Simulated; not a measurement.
# C₅H₅F₃: single points with varied inputs, part 2 of 2

Gaussian basis; the settings change from run to run. The steps go on from the part before.

## Step 7: HSE06/x2c-TZVPPall

Set apart from the defaults: charge +1, multiplicity 2, restricted open-shell orbitals, high accuracy.

The input, in.yaml:

```yaml
crystal:
  periodic: [false, false, false]
  atoms:
    - {symbol: F, position_ang: [-0.777218, -0.610893, 1.856659]}
    - {symbol: C, position_ang: [0.029359, -0.803364, 0.760127]}
    - {symbol: C, position_ang: [1.024541, 0.347411, 0.649910]}
    - {symbol: C, position_ang: [0.412436, 1.252965, -0.378379]}
    - {symbol: C, position_ang: [-0.607876, 0.693775, -1.014888]}
    - {symbol: C, position_ang: [-0.822274, -0.697433, -0.522425]}
    - {symbol: F, position_ang: [-2.116890, -1.002651, -0.304390]}
    - {symbol: F, position_ang: [-0.362496, -1.609727, -1.434415]}
    - {symbol: H, position_ang: [0.482343, -1.793303, 0.840873]}
    - {symbol: H, position_ang: [1.152058, 0.824211, 1.624582]}
    - {symbol: H, position_ang: [2.011284, -0.001476, 0.328973]}
    - {symbol: H, position_ang: [0.798138, 2.244892, -0.581455]}
    - {symbol: H, position_ang: [-1.203003, 1.120891, -1.810473]}
basis:
  gaussian: {orbitals: x2c-TZVPPall}
total_charge: 1
magnetization: {spin_polarized: false, initial_magnetization: 1}
hamiltonian: {xc: {name: HSE06}}
accuracy: high
output: {forces: true}
```

Run with:

```console
dft run in.yaml --threads 4 --pin off --events-out ev --progress --plain --max-ram 11315MiB
```

Log (excerpt; [...] marks lines left out):

```text
Functional definition: HSE06
  name "HSE06"
  cite "Heyd, Scuseria & Ernzerhof, J. Chem. Phys. 118, 8207 (2003) doi:10.1063/1.1564060"
  cite "Krukau, Vydrov, Izmaylov & Scuseria, J. Chem. Phys. 125, 224106 (2006) doi:10.1063/1.2404663"
  cite "Heyd & Scuseria, J. Chem. Phys. 120, 7274 (2004) doi:10.1063/1.1668634"
  cite "Ernzerhof & Perdew, J. Chem. Phys. 109, 3313 (1998) doi:10.1063/1.476928"
  cite "Perdew, Burke & Ernzerhof, Phys. Rev. Lett. 77, 3865 (1996) doi:10.1103/PhysRevLett.77.3865"
  parent pbe
[...]
  # The whole range is PBE's own exchange, as in plane waves. The composition of these papers is wPBEh.
[...]
5650 factors; integrals over basis functions are off by at most 3.2e-8 eV
116 factors; integrals over basis functions are off by at most 1.8e-9 eV
[...]
Atom 3 at     0.412436     1.252965    -0.378379 Å, force     4.088380     1.352962     2.847462 eV/Å
Atom 4 at    -0.607876     0.693775    -1.014888 Å, force    -3.200837    -1.725771    -2.366706 eV/Å
Atom 5 at    -0.822274    -0.697433    -0.522425 Å, force    -0.940461    -2.314918     0.346347 eV/Å
Atom 6 at    -2.116890    -1.002651    -0.304390 Å, force     0.780650     0.733417    -0.165494 eV/Å
Atom 7 at    -0.362496    -1.609727    -1.434415 Å, force     0.073855     1.083878     0.199835 eV/Å
Atom 8 at     0.482343    -1.793303     0.840873 Å, force    -0.002720     0.063963    -0.085391 eV/Å
Atom 9 at     1.152058     0.824211     1.624582 Å, force     0.326487     0.334494     0.104404 eV/Å
Atom 10 at     2.011284    -0.001476     0.328973 Å, force     0.385489     0.154158    -0.078221 eV/Å
Atom 11 at     0.798138     2.244892    -0.581455 Å, force    -0.009231     0.132607    -0.022725 eV/Å
Atom 12 at    -1.203003     1.120891    -1.810473 Å, force    -0.097396     0.143589    -0.082160 eV/Å
Dipole moment:     0.929739     1.183510    -0.352449 e Å
```

Run time: 87 s. Hardware: 4 threads of Arm Neoverse V1, shared host; peak memory 3.9 GiB.

Largest force 5.163 eV/Å.

## Step 8: CAM-B3LYP/pcseg-2

Options: charge +1, multiplicity 2, D3(BJ) with three-body dispersion, high accuracy.

in.yaml, as its differences from that of step 7:

```diff
@@ -17,6 +17,6 @@
 basis:
-  gaussian: {orbitals: x2c-TZVPPall}
+  gaussian: {orbitals: pcseg-2}
 total_charge: 1
-magnetization: {spin_polarized: false, initial_magnetization: 1}
-hamiltonian: {xc: {name: HSE06}}
+magnetization: {spin_polarized: true, initial_magnetization: 1}
+hamiltonian: {xc: {name: CAM-B3LYP}, dispersion: d3bjatm}
 accuracy: high
```

Launched as before.

Log (excerpt; [...] marks lines left out):

```text
Functional definition: CAM-B3LYP
  name "CAM-B3LYP"
  cite "Yanai, Tew & Handy, Chem. Phys. Lett. 393, 51 (2004) doi:10.1016/j.cplett.2004.06.011"
  cite "Iikura, Tsuneda, Yanai & Hirao, J. Chem. Phys. 115, 3540 (2001) doi:10.1063/1.1383587"
  cite "Becke, Phys. Rev. A 38, 3098 (1988) doi:10.1103/PhysRevA.38.3098"
  cite "Lee, Yang & Parr, Phys. Rev. B 37, 785 (1988) doi:10.1103/PhysRevB.37.785"
  cite "Vosko, Wilk & Nusair, Can. J. Phys. 58, 1200 (1980) doi:10.1139/p80-159"
[...]
  # Exact exchange under (alpha + beta erf(omega r))/r, Becke's under what is left of 1/r.
[...]
5738 factors; integrals over basis functions are off by at most 1.6e-8 eV
632 factors; integrals over basis functions are off by at most 1.8e-9 eV
[...]
mean field -13406.84543441 eV, -492.6924822283 hartree, gradient 7.6e-8 eV, S^2 0.752630; 2 other end points of the search recorded, 0 dependent functions left out
[...]
Atom 3 at     0.412436     1.252965    -0.378379 Å, force     4.041716     1.425887     2.760274 eV/Å
Atom 4 at    -0.607876     0.693775    -1.014888 Å, force    -3.164295    -1.612242    -2.383792 eV/Å
Atom 5 at    -0.822274    -0.697433    -0.522425 Å, force    -0.901098    -2.259294     0.432172 eV/Å
Atom 6 at    -2.116890    -1.002651    -0.304390 Å, force     0.703766     0.708586    -0.161293 eV/Å
Atom 7 at    -0.362496    -1.609727    -1.434415 Å, force     0.096032     1.026329     0.152949 eV/Å
Atom 8 at     0.482343    -1.793303     0.840873 Å, force    -0.048263     0.144055    -0.089120 eV/Å
Atom 9 at     1.152058     0.824211     1.624582 Å, force     0.274966     0.277374     0.009882 eV/Å
Atom 10 at     2.011284    -0.001476     0.328973 Å, force     0.279470     0.196490    -0.078655 eV/Å
Atom 11 at     0.798138     2.244892    -0.581455 Å, force    -0.037249     0.054172    -0.022764 eV/Å
Atom 12 at    -1.203003     1.120891    -1.810473 Å, force    -0.065674     0.108952    -0.028826 eV/Å
Dipole moment:     0.965001     1.238704    -0.379258 e Å
```

Wall time 95 s (4 threads of Arm Neoverse V1, shared host); peak memory 4.3 GiB.

Largest force 5.098 eV/Å, ⟨S²⟩ 0.753.

## Step 9: wB97X-V/aug-cc-pVDZ

This run has multiplicity 3.

in.yaml, as its differences from that of step 8:

```diff
@@ -17,7 +17,4 @@
 basis:
-  gaussian: {orbitals: pcseg-2}
-total_charge: 1
-magnetization: {spin_polarized: true, initial_magnetization: 1}
-hamiltonian: {xc: {name: CAM-B3LYP}, dispersion: d3bjatm}
-accuracy: high
-output: {forces: true}
+  gaussian: {orbitals: aug-cc-pVDZ}
+magnetization: {spin_polarized: true, initial_magnetization: 2}
+hamiltonian: {xc: {name: wB97X-V}}
```

Launched as before.

Log (excerpt; [...] marks lines left out):

```text
Functional definition: wB97X-V
  name "wB97X-V"
  cite "Mardirossian & Head-Gordon, Phys. Chem. Chem. Phys. 16, 9904 (2014) doi:10.1039/C3CP54374A"
  cite "Becke, J. Chem. Phys. 107, 8554 (1997) doi:10.1063/1.475007"
  cite "Vydrov & Van Voorhis, J. Chem. Phys. 133, 244103 (2010) doi:10.1063/1.3521275"
[...]
      + integral(e_c_pw_opposite_spin*poly(b97_u_opposite, cos0, cos1)) + vv10(b, c)
2018 factors; their error is unknown
902 factors; integrals over basis functions are off by at most 9.6e-7 eV
[...]
mean field -13409.80349282 eV, -492.8011888699 hartree, gradient 4.1e-5 eV, S^2 2.006024; 0 other end points of the search recorded, 0 dependent functions left out
reference -13409.80349103 eV, -492.8011888041 hartree; 32, 30 occupied and 197, 199 virtual orbitals, 2018 factors
Total energy: -13409.80349103 eV, -492.8011888041 hartree
```

Run time: 31 s. Hardware: 4 threads of Arm Neoverse V1, shared host; peak memory 1.6 GiB.

⟨S²⟩ 2.006.

## Step 10: r2SCAN/aug-cc-pVDZ

This run has charge -1, multiplicity 2, rVV10 dispersion, high accuracy.

in.yaml, as its differences from that of step 9:

```diff
@@ -18,3 +18,6 @@
   gaussian: {orbitals: aug-cc-pVDZ}
-magnetization: {spin_polarized: true, initial_magnetization: 2}
-hamiltonian: {xc: {name: wB97X-V}}
+total_charge: -1
+magnetization: {spin_polarized: true, initial_magnetization: 1}
+hamiltonian: {xc: {name: r2SCAN}, dispersion: rvv10}
+accuracy: high
+output: {forces: true}
```

Same command.

Log (excerpt; [...] marks lines left out):

```text
Functional definition: r2SCAN+rVV10
  name "r2SCAN+rVV10"
  cite "Furness, Kaplan, Ning, Perdew & Sun, J. Phys. Chem. Lett. 11, 8208 (2020) doi:10.1021/acs.jpclett.0c02405"
  cite "Furness, Kaplan, Ning, Perdew & Sun, J. Phys. Chem. Lett. 11, 9248 (2020) doi:10.1021/acs.jpclett.0c03077"
  cite "Vydrov & Van Voorhis, J. Chem. Phys. 133, 244103 (2010) doi:10.1063/1.3521275"
  cite "Sabatini, Gorni & de Gironcoli, Phys. Rev. B 87, 041108(R) (2013) doi:10.1103/PhysRevB.87.041108"
  cite "Ning et al., Phys. Rev. B 106, 075422 (2022) doi:10.1103/PhysRevB.106.075422"
  parent "r2scan"
[...]
4512 factors; integrals over basis functions are off by at most 3.4e-9 eV
[...]
mean field -13408.79129402 eV, -492.7639912501 hartree, gradient 6.4e-8 eV, S^2 0.750232; 10 other end points of the search recorded, 0 dependent functions left out
[...]
Atom 3 at     0.412436     1.252965    -0.378379 Å, force     0.564807     0.275680     0.585253 eV/Å
Atom 4 at    -0.607876     0.693775    -1.014888 Å, force    -0.646749    -0.504401    -0.300302 eV/Å
Atom 5 at    -0.822274    -0.697433    -0.522425 Å, force     0.720485     1.063566     0.286937 eV/Å
Atom 6 at    -2.116890    -1.002651    -0.304390 Å, force    -1.137107    -0.395992     0.174570 eV/Å
Atom 7 at    -0.362496    -1.609727    -1.434415 Å, force     0.217957    -0.773324    -0.610487 eV/Å
Atom 8 at     0.482343    -1.793303     0.840873 Å, force     0.145346    -0.300076     0.043157 eV/Å
Atom 9 at     1.152058     0.824211     1.624582 Å, force     0.072550     0.104900     0.185160 eV/Å
Atom 10 at     2.011284    -0.001476     0.328973 Å, force     0.453253    -0.162554    -0.113560 eV/Å
Atom 11 at     0.798138     2.244892    -0.581455 Å, force     0.178713     0.348615    -0.060257 eV/Å
Atom 12 at    -1.203003     1.120891    -1.810473 Å, force    -0.161570     0.134612    -0.285763 eV/Å
Dipole moment:    -1.479843    -1.307050     0.113665 e Å
```

Wall time 6 min (4 threads of Arm Neoverse V1, shared host); peak memory 2.5 GiB.

Largest force 1.316 eV/Å, ⟨S²⟩ 0.750.

## Step 11: All runs side by side

```tsv
level	charge	multiplicity	geometry	functions	energy (eV)	time
BCCD(T)/6-31G*	0	1	relaxed	130	-13381.549	34 s
PBE-QIDH/STO-3G	0	1	relaxed	45	-13210.546	1.1 s
wB97X-V/STO-3G	0	1	relaxed	45	-13231.432	4 s
HF/aug-cc-pVTZ	-1	2	shaken	483	-13352.396	4.7 min
B97/STO-3G	0	1	shaken	45	-13229.926	2.3 s
HSE06/x2c-TZVPPall	1	2	relaxed	318	-13406.342	87 s
CAM-B3LYP/pcseg-2	1	2	relaxed	310	-13407.064	95 s
wB97X-V/aug-cc-pVDZ	0	3	relaxed	229	-13409.803	31 s
r2SCAN/aug-cc-pVDZ	-1	2	relaxed	229	-13408.791	6 min
```

## Step 12: What came out

This closing draws on all 2 parts.

```
                                         quantity                      value
                                             runs                          9
                                         quickest     PBE-QIDH/STO-3G, 1.1 s
                                          slowest  r2SCAN/aug-cc-pVDZ, 6 min
spread of total energies, same state and geometry                   171.0 eV
```

In words: r2SCAN/aug-cc-pVDZ took 342 times as long as PBE-QIDH/STO-3G. The jobs differ in tasks and options as well as level. The totals spread over 171 eV; they can't be compared across methods or bases. At the PBE0-D4/def2-TZVP geometry and in the same state, the sound runs without point charges leave forces up to 3.06 eV/Å (wB97X-V/STO-3G), against 7.2 eV/Å where the atoms were moved.
